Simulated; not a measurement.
# YHg2: response to strain

Aim: deform YHg2 (zz strain of +1 %) and compute stress, forces and field gradients with LAPW, PAW and all-electron datasets made for the crystal.

Method: DFT PBEsol, scalar-relativistic.

**1. The starting structure**

The structure is hexagonal, space group P6/mmm (No. 191). The conventional cell has a = 4.771 Å, b = 4.771 Å, c = 3.536 Å, α = 90.00°, β = 90.00°, γ = 120.00°. Around Y (site symmetry 6/mmm) lie 12 Hg at 3.27 Å and 2 Y at 3.54 Å. Hg (site symmetry -6m2) has 3 Hg at 2.75 Å and 6 Y at 3.27 Å in its first shell of neighbours.

Structure file:

```
Y Hg
1.0
     4.77100    0.00000    0.00000
    -2.38550    4.13181    0.00000
     0.00000    0.00000    3.53600
Y Hg
1 2
Direct
  0.00000 0.00000 0.00000
  0.33333 0.66667 0.50000
  0.66667 0.33333 0.50000
```

Atoms are numbered in the order of the input: Y1, Hg2, Hg3.

**2. The deformed structure**

Space group P6/mmm before, P6/mmm after.

**3. LAPW, all electrons**

input.yaml reads:

```yaml
crystal:
  lattice:
    - [4.7710012118, 0.0, 0.0]
    - [-2.3855006059, 4.1318082509, 0.0]
    - [0.0, 0.0, 3.57136]
  atoms:
    - { symbol: "Y", position: [0.0, 0.0, 0.0] }
    - { symbol: Hg, position: [0.3333333333, 0.6666666667, 0.5] }
    - { symbol: Hg, position: [0.6666666667, 0.3333333333, 0.5] }
kpoints:
  mp_grid: { grid: [10, 10, 12] }
  band_path:
    path:
      - [0.0, 0.0, 0.0]
      - [0.5, 0.0, 0.0]
      - [0.3333333333, 0.3333333333, 0.0]
      - [0.0, 0.0, 0.0]
      - [0.0, 0.0, 0.5]
      - [0.5, 0.0, 0.5]
      - [0.3333333333, 0.3333333333, 0.5]
      - [0.0, 0.0, 0.5]
      - [0.5, 0.0, 0.5]
    npoints: 5
scf:
  occupations: { method: fermi_dirac, width: 0.03 }
hamiltonian:
  xc: pbesol
  pseudopotentials: { kind: all_electron, lapw: { basis_error: 0.001 } }
output:
  forces: true
  stress: true
  eigenvalues: true
```

Launch:

```console
$ dft run input.yaml --threads 1 --pin off --max-ram 4096MiB --backend cpu --events-out ev --progress --plain --runs-dir out
```

The log of the run, cut to the lines that bear on the results:

```text
LAPW: plane waves up to 8.524 Å⁻¹, error target 1.0e-3 eV per atom; small_component_spin mean_spin; Y in spheres of 1.377 Å, 29 of its electrons in bands, Dirac shells []; Hg in spheres of 1.377 Å, 44 of its electrons in bands, Dirac shells []
[...]
Pseudopotentials: kind: all_electron
Pseudopotential: Y, LAPW, valence charge 29, Koelling and Harmon's equation, gaussian nucleus
Pseudopotential: Hg, LAPW, valence charge 44, Koelling and Harmon's equation, gaussian nucleus
Functional definition: PBEsol
[...]
Crystal: 3 atoms, lattice volume = 70.402 Å³
Basis set: ecut = 276.82067540792855 eV, 741 PW (Γ), exchange–correlation at level 2
Bands: 71, of which v1, the nominal top of the filled ones, is band 59 counted from 1 (58 counted from 0)
Symmetry: 24 space group operations
Space group: P6/mmm (ITA 191), of the structure as read, at distance tolerance 4.1e-5 Å
k-points: 98 of 1200
[...]
SCF iter   1: F=—  HF=-1159436.926969 eV  |F-HF|=—  |Δ(HF+E_count)|=         —  Δρ=2.74e-2  dr2=8.88e-1  ethr=7.58e-4  ⟨swp⟩=2.2  Hψ=41754  notcnv=0
[...]
SCF iter   8: F=-1159436.216786 eV  HF=-1159436.216786 eV  |F-HF|=1.47e-8  |Δ(HF+E_count)|=   3.75e-8  Δρ=3.41e-6  dr2=1.16e-8  ethr=1.09e-10  ⟨swp⟩=2.0  Hψ=20271  notcnv=0
[...]
NSCF: frozen V_eff on 41 k-points
SCF converged after 8 iterations
Free energy (F): -1159436.216786 eV
[...]
E sigma→0 (E₀):  -1159436.213794 eV
Entropy (-TS):   -0.005985 eV (-1.995 meV/atom)
Fermi energy:    17.726083 eV
[...]
--- Forces (eV/Å), atoms counted from 1 ---
  atom   1  Y      0.00000000    -0.00000000     0.00000000
  atom   2  Hg    -0.00000000     0.00000000     0.00000000
  atom   3  Hg     0.00000000    -0.00000000     0.00000000
[...]
--- Stress (GPa, compression-positive) ---
        1.018942       0.000000       0.000000
        0.000000       1.018942       0.000000
        0.000000       0.000000      -2.538732
  P = ⅓ Tr σ = -0.1669 GPa (-1.669 kbar)
--- Band table (eV; the first three rows and the last of 98) ---
[...]
```

Run time: 2.6 min. Hardware: 1 thread of Arm Neoverse V1, shared host; peak memory 0.93 GiB.

Result: pressure -0.17 GPa; no gap.

**4. PAW with frozen cores**

input.yaml reads:

```yaml
crystal:
  lattice:
    - [4.7710012118, 0.0, 0.0]
    - [-2.3855006059, 4.1318082509, 0.0]
    - [0.0, 0.0, 3.57136]
  atoms:
    - { symbol: "Y", position: [0.0, 0.0, 0.0] }
    - { symbol: Hg, position: [0.3333333333, 0.6666666667, 0.5] }
    - { symbol: Hg, position: [0.6666666667, 0.3333333333, 0.5] }
kpoints:
  mp_grid: { grid: [10, 10, 12] }
scf:
  occupations: { method: fermi_dirac, width: 0.03 }
hamiltonian:
  xc: pbesol
  pseudopotentials: { kind: paw }
output:
  forces: true
  stress: true
  eigenvalues: true
  efg: { contact_densities: true }
```

Launch:

```console
$ dft run input.yaml --threads 1 --pin off --max-ram 4096MiB --backend cpu --events-out ev --progress --plain --runs-dir out
```

The log of the run, cut to the lines that bear on the results:

```text
Y, Hg: output.efg is read without spin–orbit coupling, which moves field gradients at and beside such atoms by some per cent and up to a factor of two; PAW files take it under magnetization.noncollinear and magnetization.spin_orbit
[...]
Pseudopotentials: kind: paw
Pseudopotential: Y, paw, valence charge 11, recommended cutoff 420 eV (normal)
Pseudopotential: Hg, paw, valence charge 20, recommended cutoff 420 eV (normal)
Functional definition: PBEsol
[...]
Crystal: 3 atoms, lattice volume = 70.402 Å³
Basis set: ecut = 420 eV, 1325 PW (Γ), exchange–correlation on 64×64×48 points (8 copies of the dense FFT grid, shifted against one another)
Bands: 31, of which v1, the nominal top of the filled ones, is band 26 counted from 1 (25 counted from 0)
Symmetry: 24 space group operations
Space group: P6/mmm (ITA 191), of the structure as read, at distance tolerance 4.1e-5 Å
k-points: 98 of 1200
[...]
  atom   1  Y     -0.00000000     0.00000000     0.00000000
  atom   2  Hg     0.00000000     0.00000000     0.00000000
  atom   3  Hg     0.00000000    -0.00000000     0.00000000
[...]
--- Stress (GPa, compression-positive) ---
        1.012735       0.000000       0.000000
        0.000000       1.012735       0.000000
        0.000000       0.000000      -2.538605
  P = ⅓ Tr σ = -0.1710 GPa (-1.710 kbar)
--- PAW observables at the nuclei: V_zz in 10²¹ V/m², potentials from the cell's mean, atoms counted from 1 ---
  atom   1  Y  V_zz =    -1.628382   η = 0.0000   by run symmetry: allowed
            electrostatic potential = -5720.657007 V   contact ρ = 443148.791062 e/Å³
  atom   2  Hg V_zz =   +31.289452   η = 0.0000   by run symmetry: allowed
            electrostatic potential = -16794.976135 V   contact ρ = 14111751.584035 e/Å³
  atom   3  Hg V_zz =   +31.289452   η = 0.0000   by run symmetry: allowed
            electrostatic potential = -16794.976135 V   contact ρ = 14111751.584035 e/Å³
--- Band table (eV; the first three rows and the last of 98) ---
[...]
```

Wall time 12 s (1 thread of Arm Neoverse V1, shared host); peak memory 0.49 GiB.

Result: pressure -0.17 GPa; no gap; Vzz Y1 -1.63 (η = 0.00), Hg2 31.3 (η = 0.00) (10²¹ V/m²).

**5. All-electron PAW on datasets made for the crystal**

Changes to input.yaml since step 4:

```diff
@@ -15,3 +15,3 @@
   xc: pbesol
-  pseudopotentials: { kind: paw }
+  pseudopotentials: { kind: all_electron, datasets: crystal }
 output:
```

Launch:

```console
$ dft run input.yaml --threads 1 --pin off --max-ram 4096MiB --backend cpu --events-out ev --progress --plain --runs-dir out
```

The log of the run, cut to the lines that bear on the results:

```text
[...]
band count auto-derived: 23 (N_el = 35.0; filled up to band 18; 22 by the electrons, moments and atoms)
Y, Hg: output.efg is read without spin–orbit coupling, which moves field gradients at and beside such atoms by some per cent and up to a factor of two; PAW files take it under magnetization.noncollinear and magnetization.spin_orbit
[...]
Pseudopotentials: kind: all_electron
Pseudopotential: Y, paw, valence charge 11, recommended cutoff 260 eV (normal), Koelling and Harmon's equation, gaussian nucleus
Pseudopotential: Hg, paw, valence charge 12, recommended cutoff 260 eV (normal), Koelling and Harmon's equation, gaussian nucleus
Functional definition: PBEsol
[...]
Crystal: 3 atoms, lattice volume = 70.402 Å³
Basis set: ecut = 260 eV, 681 PW (Γ), exchange–correlation on 54×54×40 points (8 copies of the dense FFT grid, shifted against one another)
[...]
        1.024101       0.000000       0.000000
       -0.000000       1.024101       0.000000
        0.000000       0.000000      -2.540757
  P = ⅓ Tr σ = -0.1642 GPa (-1.642 kbar)
--- PAW observables at the nuclei: V_zz in 10²¹ V/m², potentials from the cell's mean, atoms counted from 1 ---
  atom   1  Y  V_zz =    -1.598314   η = 0.0000   by run symmetry: allowed
            electrostatic potential = -5718.765687 V   contact ρ = 443213.636872 e/Å³
  atom   2  Hg V_zz =   +31.028851   η = 0.0000   by run symmetry: allowed
            electrostatic potential = -16791.897636 V   contact ρ = 14102777.983200 e/Å³
  atom   3  Hg V_zz =   +31.028851   η = 0.0000   by run symmetry: allowed
            electrostatic potential = -16791.897636 V   contact ρ = 14102777.983200 e/Å³
--- Band table (eV; the first three rows and the last of 98) ---
  k-point 0: bands = ["-25.4627", "-5.4669", "-5.4669", "-5.3141", "8.4500", "9.6612", "9.9157", "9.9157", "10.0985", "10.0985", "10.2875", "10.2875", "10.5617", "10.9449", "10.9449", "16.9388", "16.9388", "17.6713", "18.4863", "20.8896"]
[...]
```

Run time: 23 s. Hardware: 1 thread of Arm Neoverse V1, shared host; peak memory 0.66 GiB.

In short: pressure -0.16 GPa; no gap; Vzz Y1 -1.60 (η = 0.00), Hg2 31.0 (η = 0.00) (10²¹ V/m²).

**6. Side by side**

Stress (GPa, compression positive):

| method | xx | yy | zz | yz | xz | xy |
| --- | --- | --- | --- | --- | --- | --- |
| LAPW | 1.02 | 1.02 | -2.54 | 0.00 | 0.00 | 0.00 |
| PAW | 1.01 | 1.01 | -2.54 | 0.00 | 0.00 | 0.00 |
| crystal datasets | 1.02 | 1.02 | -2.54 | 0.00 | 0.00 | 0.00 |

| method | pressure (GPa) | Vzz Y1 (10²¹ V/m²) | Vzz Hg2 (10²¹ V/m²) | SCF cycles, by the record's count |
| --- | --- | --- | --- | --- |
| LAPW | -0.17 | – | – | 8 |
| PAW | -0.17 | -1.63 | 31.29 | 6 |
| crystal datasets | -0.16 | -1.60 | 31.03 | 8 |

**7. What came out**

```
                                 quantity                                              value
                                 pressure  LAPW -0.17, PAW -0.17, crystal datasets -0.16 GPa
largest shear or deviatoric stress (LAPW)                                           2.37 GPa
```

What this shows: The largest part of the stress beyond the pressure is 2.37 GPa in size, in the zz component; the atoms are carried along and not relaxed. No run of the undeformed cell stands beside it, so pressure and stress hold what the given cell had before the change, as far as its symmetry allows. PAW: stress within 0.01 GPa of LAPW. Crystal datasets: stress within 0.01 GPa of LAPW. Spin-orbit coupling is left out, though the cell holds Hg; in elements this heavy it can shift bands and gaps by tenths of an eV.
